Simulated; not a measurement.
# Te2Ru: properties at the relaxed cell

The task, for Te2Ru: see whether it has a gap, which orbitals make up the states near it and how charge is shared, locate the band edges and the effective masses and compare with the cell as listed.

Program: an electronic-structure code. Level of theory: DFT r2SCAN, scalar-relativistic, plane waves, PAW. These are calculated values, not measurements.

2 further runs of the same task are left out: 2 set aside as unsound or not needed.

## (1) The structure to begin with

The structure is orthorhombic, space group Pnnm (No. 58). The conventional cell has a = 5.334 Å, b = 6.441 Å, c = 4.038 Å, α = 90.00°, β = 90.00°, γ = 90.00°. Around Te (site symmetry m) lie 3 Ru at 2.64 to 2.65 Å and 1 Te at 2.90 Å. Ru (site symmetry 2/m) has 6 Te at 2.64 to 2.65 Å in its first shell of neighbours.

As a file:

```cif
data_structure
_symmetry_space_group_name_H-M 'Pnnm'
_symmetry_Int_Tables_number 58
_cell_length_a 5.3345
_cell_length_b 6.4415
_cell_length_c 4.0382
_cell_angle_alpha 90.000
_cell_angle_beta 90.000
_cell_angle_gamma 90.000
_cell_volume 138.76
loop_
_atom_site_label
_atom_site_type_symbol
_atom_site_symmetry_multiplicity
_atom_site_Wyckoff_symbol
_atom_site_fract_x
_atom_site_fract_y
_atom_site_fract_z
_atom_site_occupancy
Te1 Te 4 g 0.21963 0.36712 0.00000 1
Ru1 Ru 2 a 0.00000 0.00000 0.00000 1
```

This cell was relaxed beforehand with the same method: volume 23.13 Å³/atom, gap on the mesh 0.53 eV.

## (2) Static run: bands, density of states and charges

Contents of input.yaml:

```yaml
crystal:
  lattice:
    - [5.3344735657, 0.0, 0.0]
    - [0.0, 6.4414738668, 0.0]
    - [0.0, 0.0, 4.0382463214]
  atoms:
    - { symbol: Te, position: [0.2196273562, 0.3671153749, 0.0] }
    - { symbol: Te, position: [0.7803726438, 0.6328846251, 0.0] }
    - { symbol: Te, position: [0.7196273562, 0.1328846251, 0.5] }
    - { symbol: Te, position: [0.2803726438, 0.8671153749, 0.5] }
    - { symbol: Ru, position: [0.0, 0.0, 0.0] }
    - { symbol: Ru, position: [0.5, 0.5, 0.5] }
basis:
  ecutwfc: 500
kpoints:
  mp_grid: { grid: [8, 6, 10] }
  band_path:
    path:
      - [[0.0, 0.0, 0.0], [0.5, 0.0, 0.0], [0.5, 0.5, 0.0], [0.0, 0.5, 0.0], [0.0, 0.0, 0.0], [0.0, 0.0, 0.5], [0.5, 0.0, 0.5], [0.5, 0.5, 0.5], [0.0, 0.5, 0.5], [0.0, 0.0, 0.5]]
      - [[0.5, 0.0, 0.0], [0.5, 0.0, 0.5]]
      - [[0.0, 0.5, 0.0], [0.0, 0.5, 0.5]]
      - [[0.5, 0.5, 0.0], [0.5, 0.5, 0.5]]
    npoints: 14
hamiltonian:
  xc: r2scan
scf:
  occupations: { method: gaussian, width: 0.02 }
  n_extra_bands: 15
output:
  forces: true
  stress: true
  eigenvalues: true
  populations: true
  dos: { projected: true, de: 0.02, nscf_kmesh: { grid: [12, 9, 15] } }
  bader: true
  write_density: true
  write_potential: true
  elf: true
  volumetric_format: npy
```

Started as:

```bash
> dft run input.yaml --threads 1 --pin off --max-ram 2560MiB --backend cpu --events-out ev --progress --plain --runs-dir out
```

What it wrote:

```text
Warning: RAYON_NUM_THREADS=1 ignored (pool sized by the plan → 1); use --threads N
scf.n_extra_bands = 15 over 48 filled bands (N_el = 96.0): the run solves 63 bands
Engine: dft, aarch64-unknown-linux-gnu
Pseudopotentials: kind: paw
Pseudopotential: Te, paw, valence charge 16, recommended cutoff 500 eV (meta_gga), Te.paw
Pseudopotential: Ru, paw, valence charge 16, recommended cutoff 500 eV (meta_gga), Ru.paw
Functional definition: r2SCAN
  parameter k0 = 0.174
  parameter k1 = 0.065
  parameter a1 = 4.9479
  exchange = r2scan_x(k0 = k0, k1 = k1, a1 = a1)
  correlation = r2scan_c
Crystal: 6 atoms, lattice volume = 138.762 Å³
Basis set: ecut = 500 eV, 3523 PW (Γ), exchange–correlation on 160×192×120 points (64 copies of the dense FFT grid, shifted against one another)
Bands: 63, of which v1, the nominal top of the filled ones, is band 48 counted from 1 (47 counted from 0)
Symmetry: 8 space group operations
Space group: Pnnm (ITA 58), of the structure as read, at distance tolerance 5.2e-5 Å
k-points: 120 of 480
Non-local potential: Te, projectors of the file, l = 0: 2, l = 1: 2, l = 2: 2, l = 3: 2
Non-local potential: Ru, projectors of the file, l = 0: 3, l = 1: 2, l = 2: 2, l = 3: 1
PAW form: soft (Blöchl's): semilocal exchange-correlation on the pseudo side does not see the compensation charge
PAW frozen core: Te, regenerated for the run's functional (the file was generated under x = pbe(κ = 0.804, μ = 0.2195149727645171), c = pbe(β = 0.06672455060314922))
PAW frozen core: Ru, regenerated for the run's functional (the file was generated under x = pbe(κ = 0.804, μ = 0.2195149727645171), c = pbe(β = 0.06672455060314922))
PAW one-centre angular grid: Te, 590 points (default); XC on 160 Gauss nodes
PAW one-centre angular grid: Ru, 590 points (default); XC on 160 Gauss nodes
Initial density: superposition of atomic densities (neutral atoms: chi_scale 0, normalization atom), corrected by the library's trained network
Initial wavefunctions: pseudopotential atomic-orbital guess
Functional: x = r2scan, c = r2scan; τ floored in thin density (d = 2e-4 eV/Å³)
SCF iter   1: F=—  HF=-39763.014210 eV  |F-HF|=—  |Δ(HF+E_count)|=         —  Δρ=7.67e-3  dr2=2.76e-2  dr2_τ=8.38e-2  ethr=1.77e-3  ⟨swp⟩=6.6  Hψ=30367  notcnv=0  defer=304
preconditioner: auto → Resta (q_TF=auto, 2.566 Å⁻¹)  ε∞=4.8  [insulator: Δε(μ)=0.495 eV  Ē_g=10.292 eV  σ=0.020 eV  W_gap=1.00  n_scr=42 (ndim 8)  ℏωp=19.9 eV  f_vac=0.008  D(μ)=0.00/eV (n_scr^D=0)  ε∞_Penn≈4.8]
SCF iter   2: F=—  HF=-39763.086330 eV  |F-HF|=—  |Δ(HF+E_count)|=   7.21e-2  Δρ=4.49e-3  dr2=9.04e-3  dr2_τ=4.02e-4  ethr=2.88e-5  ⟨swp⟩=2.9  Hψ=15388  notcnv=0  defer=1053
SCF iter   3: F=—  HF=-39763.090382 eV  |F-HF|=—  |Δ(HF+E_count)|=   4.05e-3  Δρ=1.66e-3  dr2=5.25e-3  dr2_τ=5.49e-4  ethr=9.41e-6  ⟨swp⟩=2.0  Hψ=9990  notcnv=0  defer=1053
SCF iter   4: F=—  HF=-39763.089859 eV  |F-HF|=—  |Δ(HF+E_count)|=   5.22e-4  Δρ=4.36e-4  dr2=3.33e-4  dr2_τ=5.24e-5  ethr=5.47e-6  ⟨swp⟩=2.0  Hψ=8602  notcnv=0  defer=1053
SCF iter   5: F=—  HF=-39763.089878 eV  |F-HF|=—  |Δ(HF+E_count)|=   1.90e-5  Δρ=1.39e-4  dr2=2.53e-5  dr2_τ=8.80e-7  ethr=3.46e-7  ⟨swp⟩=2.0  Hψ=9742  notcnv=0  defer=1053
SCF iter   6: F=—  HF=-39763.089890 eV  |F-HF|=—  |Δ(HF+E_count)|=   1.13e-5  Δρ=2.06e-5  dr2=7.43e-7  dr2_τ=8.83e-8  ethr=2.64e-8  ⟨swp⟩=2.0  Hψ=11022  notcnv=0  defer=1053
SCF iter   7: F=-39763.089890 eV  HF=-39763.089890 eV  |F-HF|=5.24e-10  |Δ(HF+E_count)|=   3.61e-7  Δρ=4.57e-6  dr2=2.89e-8  dr2_τ=3.93e-9  ethr=1.04e-10  ⟨swp⟩=17.0  Hψ=59660  notcnv=0
SCF 1 converged in 7 iterations: F = -39763.089890 eV  dr2 = 2.89e-8
NSCF: frozen V_eff on 172 k-points
NSCF: frozen V_eff on 280 k-points
SCF converged after 7 iterations
Free energy (F): -39763.089890 eV
Harris-Foulkes:  -39763.089890 eV  (|F-HF|=5.24e-10)
Internal energy: -39763.089890 eV  (E = F + TS)
E sigma→0 (E₀):  -39763.089890 eV
Fermi energy:    14.004381 eV
--- Per-component energies (eV) ---
  E_band       = -1232.121286
  E_kinetic    = 1757.691165
  E_local      = -7825.047439  (includes V_loc(G=0)·N_el)
  E_nonlocal   = -550.216120
  E_hartree    = 4167.385724
  E_xc         = -830.854059
  E_vxc        = -982.351652  (∫ρ·V_xc dr)
  E_paw        = -25709.699146  (= ΣΔE_a)
  E_vpaw       = -2031.377096  (= ΣTr[D̂ρ^β])
  E_aug_tail   = 0.000079  (compensation charges beyond the density's cutoff)
  E_vtau       = 64.413230  (kinetic-family band-sum trace: ∫τ·v_τ [+ j·A + Jᵃ·Aᵃ] dr)
  E_ewald      = -10772.867605
  E_core_change = 0.517511  (= ΣΔE_core)
  E_smearing   = -0.000000  (= −TS)
  E_closure    = 0.000000  (closes the sum)
  Σ components = -39763.089890   (vs F -39763.089890, Δ=0.00e0)
--- Forces (eV/Å), atoms counted from 1 ---
  atom   1  Te    -0.00229054    -0.00208570     0.00000000
  atom   2  Te     0.00229054     0.00208570     0.00000000
  atom   3  Te    -0.00229054     0.00208570     0.00000000
  atom   4  Te     0.00229054    -0.00208570     0.00000000
  atom   5  Ru     0.00000000     0.00000000     0.00000000
  atom   6  Ru     0.00000000     0.00000000     0.00000000
  max |Σ_I F_I| component: 1.30e-18 eV/Å
--- Stress (GPa, compression-positive) ---
       -0.006294       0.000000       0.000000
        0.000000      -0.016447      -0.000000
        0.000000      -0.000000       0.035980
  P = ⅓ Tr σ = 0.0044 GPa (0.044 kbar)
--- Band table (eV; the first three rows and the last of 120) ---
  k-point 0: bands = ["-60.6350", "-60.6349", "-29.9766", "-29.9739", "-29.9028", "-29.8994", "-29.8766", "-29.8759", "-24.6922", "-24.6881", "-24.6203", "-24.6147", "-24.6012", "-24.5985", "-24.5942", "-24.5936", "-24.5902", "-24.5886", "-24.5741", "-24.5691", "-24.4996", "-24.4979", "-24.4951", "-24.4919", "-24.4837", "-24.4821", "-24.4782", "-24.4779", "-0.6883", "1.2546", "2.4301", "3.0092", "6.9841", "8.0198", "8.5903", "9.6917", "9.7897", "9.8934", "10.2771", "10.3918", "11.1329", "11.7799", "11.9301", "12.0872", "12.1482", "12.2999", "12.9204", "13.0718", "14.7651", "14.9215", "16.2590", "17.1699", "17.5823", "17.8396", "18.4248", "18.6376", "19.9373", "20.1617", "20.6400", "21.3523", "21.3893", "21.9226", "23.6687"]
  k-point 1: bands = ["-60.6350", "-60.6348", "-29.9765", "-29.9739", "-29.9031", "-29.8998", "-29.8766", "-29.8760", "-24.6918", "-24.6880", "-24.6203", "-24.6150", "-24.6019", "-24.5976", "-24.5944", "-24.5936", "-24.5908", "-24.5889", "-24.5736", "-24.5689", "-24.4992", "-24.4970", "-24.4949", "-24.4916", "-24.4848", "-24.4833", "-24.4780", "-24.4778", "-0.6138", "1.2674", "2.4488", "2.9964", "7.0863", "8.0559", "8.6520", "9.3183", "9.6814", "9.9362", "10.2693", "10.4663", "11.1390", "11.7446", "11.8093", "11.9745", "12.0296", "12.1151", "13.0153", "13.2838", "14.8274", "14.9983", "16.1992", "16.9484", "16.9955", "17.5756", "18.7186", "18.9330", "19.3878", "20.7798", "21.0539", "21.4252", "21.8025", "22.4568", "22.9141"]
  k-point 2: bands = ["-60.6349", "-60.6348", "-29.9762", "-29.9740", "-29.9038", "-29.9010", "-29.8768", "-29.8762", "-24.6907", "-24.6876", "-24.6202", "-24.6156", "-24.6028", "-24.5959", "-24.5946", "-24.5936", "-24.5924", "-24.5898", "-24.5725", "-24.5685", "-24.4979", "-24.4946", "-24.4943", "-24.4907", "-24.4876", "-24.4864", "-24.4776", "-24.4774", "-0.3979", "1.2827", "2.5010", "2.9593", "7.3858", "8.1100", "8.8108", "8.9525", "9.2594", "9.6783", "10.1601", "10.8707", "10.9154", "11.1154", "11.7685", "11.8682", "12.0318", "12.1359", "13.1187", "13.3168", "14.9349", "15.1748", "15.6257", "16.5799", "16.5879", "16.8745", "18.6603", "19.3457", "19.8398", "21.0380", "21.2169", "22.1960", "22.4262", "22.8956", "23.0525"]
  k-point 119: bands = ["-60.6347", "-60.6347", "-29.9749", "-29.9749", "-29.9049", "-29.9049", "-29.8770", "-29.8770", "-24.6873", "-24.6873", "-24.6220", "-24.6220", "-24.5966", "-24.5966", "-24.5940", "-24.5940", "-24.5909", "-24.5909", "-24.5717", "-24.5717", "-24.4973", "-24.4973", "-24.4894", "-24.4894", "-24.4855", "-24.4855", "-24.4799", "-24.4799", "1.1804", "1.1804", "2.2221", "2.2221", "7.6015", "7.6015", "7.6056", "7.6056", "9.8862", "9.8862", "10.5776", "10.5776", "11.5843", "11.5843", "11.6484", "11.6484", "12.4165", "12.4165", "12.7376", "12.7376", "14.9125", "14.9125", "15.9333", "15.9333", "16.4518", "16.4518", "19.4093", "19.4093", "19.5160", "19.5160", "21.4043", "21.4043", "21.7134", "21.7134", "24.9415"]
--- Löwdin populations: 6 sites ---
  site symbol       q [e]
     0     Te     15.7775
     1     Te     15.7775
     2     Te     15.7775
     3     Te     15.7775
     4     Ru     16.2122
     5     Ru     16.2122
  spilling = 0.004849 (of n_electrons = 96.000000)
--- Bader charges: 6 sites ---
  site symbol  charge [e]  shift [e]
     0     Te      0.0273     0.0010
     1     Te      0.0273     0.0010
     2     Te      0.0273     0.0010
     3     Te      0.0273     0.0010
     4     Ru     -0.0546     0.0020
     5     Ru     -0.0546     0.0020
  estimated error of the sums over rays = 4.9e-4 e
```

Wall time 7.5 min (1 thread of Arm Neoverse V2, shared host); peak memory 2 GiB.

Per atom:

| atom | Löwdin electrons | Bader charge (e) | Bader volume (Å³) |
| --- | --- | --- | --- |
| Te1 | 15.78 | +0.03 | 25.8 |
| Te2 | 15.78 | +0.03 | 25.8 |
| Te3 | 15.78 | +0.03 | 25.8 |
| Te4 | 15.78 | +0.03 | 25.8 |
| Ru5 | 16.21 | -0.05 | 17.8 |
| Ru6 | 16.21 | -0.05 | 17.8 |

The Löwdin counts miss 0.47 of the 96 electrons, which the atomic orbitals do not span, so they are no charges.

From bands.tsv, the levels nearest the gap at the path's corners, in eV from the valence-band top:

```tsv
point	band 45	band 46	band 47	band 48	band 49	band 50	band 51	band 52
Γ	-1.60	-1.45	-0.83	-0.68	1.02	1.17	2.51	3.42
X	-1.23	-1.23	-0.35	-0.35	1.47	1.47	2.22	2.22
S	-1.26	-1.26	-0.88	-0.88	1.15	1.15	2.40	2.40
Y	-1.31	-1.31	-0.78	-0.78	0.81	0.81	2.67	2.67
Γ	-1.60	-1.45	-0.83	-0.68	1.02	1.17	2.51	3.42
Z	-1.39	-1.39	-1.37	-1.37	1.34	1.34	1.77	1.77
U	-1.35	-1.35	-1.20	-1.20	1.26	1.26	1.42	1.42
R	-1.33	-1.33	-1.01	-1.01	1.17	1.17	2.19	2.19
T	-2.07	-2.07	-1.35	-1.35	0.52	0.52	2.35	2.35
Z	-1.39	-1.39	-1.37	-1.37	1.34	1.34	1.77	1.77
X	-1.23	-1.23	-0.35	-0.35	1.47	1.47	2.22	2.22
U	-1.35	-1.35	-1.20	-1.20	1.26	1.26	1.42	1.42
Y	-1.31	-1.31	-0.78	-0.78	0.81	0.81	2.67	2.67
T	-2.07	-2.07	-1.35	-1.35	0.52	0.52	2.35	2.35
S	-1.26	-1.26	-0.88	-0.88	1.15	1.15	2.40	2.40
R	-1.33	-1.33	-1.01	-1.01	1.17	1.17	2.19	2.19
```

Highest filled and lowest empty level along the path:

```
distance (1/Å)  highest filled (eV)  lowest empty (eV)
          0.00                -0.68               1.02
          0.17                -0.45               1.12
          0.34                -0.08               1.31
          0.50                -0.10               1.44
          0.66                -0.38               1.50
          0.80                -0.62               1.59
          0.94                -0.99               1.37
          1.08                -0.88               1.15
          1.24                -1.05               1.27
          1.41                -0.87               1.19
          1.58                -0.79               0.88
          1.74                -0.64               0.77
          1.87                -0.52               0.75
          2.01                -0.59               0.91
          2.15                -0.68               1.02
          2.38                -0.41               1.13
          2.60                -0.65               1.28
          2.82                -1.12               1.09
          3.02                -1.36               1.30
          3.18                -1.33               1.10
          3.35                -1.25               1.10
          3.52                -1.20               1.26
          3.66                -1.19               1.29
          3.80                -1.13               1.29
          3.94                -1.03               1.19
          4.09                -1.08               1.21
          4.26                -1.34               1.06
          4.43                -1.35               0.67
          4.60                -1.35               0.52
          4.74                -1.36               0.65
          4.88                -1.36               0.93
          5.01                -1.36               1.25
          5.14                -0.34               1.42
          5.36                -0.47               0.86
          5.58                -1.01               0.93
          5.81                -1.20               1.23
          5.97                -0.67               0.92
          6.20                -0.53               1.33
          6.42                -0.95               0.74
          6.64                -1.35               0.52
          6.81                -0.90               1.29
          7.03                -1.07               1.40
          7.25                -1.07               1.25
```

States per cell in windows of 1 eV, from dos.tsv and pdos.tsv (zero at the valence-band top):

```csv
from,to,total,Te 5p,Ru 4d
-6,-5,4.00,2.87,0.78
-5,-4,4.77,2.84,1.71
-4,-3,5.22,3.17,1.74
-3,-2,5.17,2.48,2.44
-2,-1,8.51,1.77,6.39
-1,0,2.55,0.93,1.50
0,1,0.88,0.28,0.45
1,2,4.87,2.49,1.83
2,3,4.06,2.36,1.31
3,4,2.18,1.28,0.68
4,5,0.49,0.06,0.02
5,6,2.72,0.28,0.06
```

A further 66 or so states lie below the table's range.

Density in a lattice plane of the grid's cell (edges 5.33 and 6.44 Å, at 0.000 of the third edge), which holds Te and Ru.

Ten even steps from '0' (0.03 e/Å³) to '9' (15.09 e/Å³):
```
55200000000000000024
22100000000000000011
00000000000000000000
00000000000000000000
00000000000000011000
00000000000000245310
00000000000001599620
00000000000001488510
00000000000000133100
00000000000000000000
00013310000000000000
00158841000000000000
00269951000000000000
00135420000000000000
00001100000000000000
00000000000000000000
00000000000000000000
21100000000000000012
54200000000000000025
66410000000000000146
```
Columns run along the first of these edges and rows up along the second, over one cell in 20 and 20 even steps from the bottom left corner. Atoms in the plane (fractional): Te at (0.22, 0.37), Te at (0.78, 0.63), Ru at (0.00, 0.00).

ELF in the same plane.

Ten even steps from ' ' (0.01) to '@' (0.71):
```
##@@@@##==--::..          ..----==**%%%%
%%@@##==----::..        ..::====----==**
======----::....        ::++######==::::
==----::::....        ::++####%%%%%%##++
##==::....          ::==******++++**##%%
##++::            ..--****++--..  ::++##
##++::..          ..==****==        --**
##**==--------::....--****==..      --**
@@%%##********++--..::++****==::::--++##
@@@@##**++******++--::--++******++**##@@
@@##++--::::==****++::..--++********##%%
##**--      ..==****--....::--------==**
##**--        ==****==..          ..::++
####++::  ..--++****--..            ::++
##%%##**++++******==::          ....::==
==++##%%%%%%####++::        ....::::----
==::::==######++::        ....::----====
%%**==----====::..        ..::----==##@@
##%%%%**==----..          ..::--==##@@@@
..**@@%%++--::..          ..::--++%%@@**
```
Columns run along the first of these edges and rows up along the second, over one cell in 20 and 20 even steps from the bottom left corner. Atoms in the plane (fractional): Te at (0.22, 0.37), Te at (0.78, 0.63), Ru at (0.00, 0.00).

Both are smooth fields of the valence electrons: close to the nuclei they are not physical.

Outside the cores ELF peaks at 0.70 on the Te–Te line, 1.4 Å from Te; 0.68 beside Te, off the lines to its neighbours, 1.2 Å from Te; 0.68 on the Te–Ru line, 1.2 Å from Te.

(Part 1 of 2 ends here.)
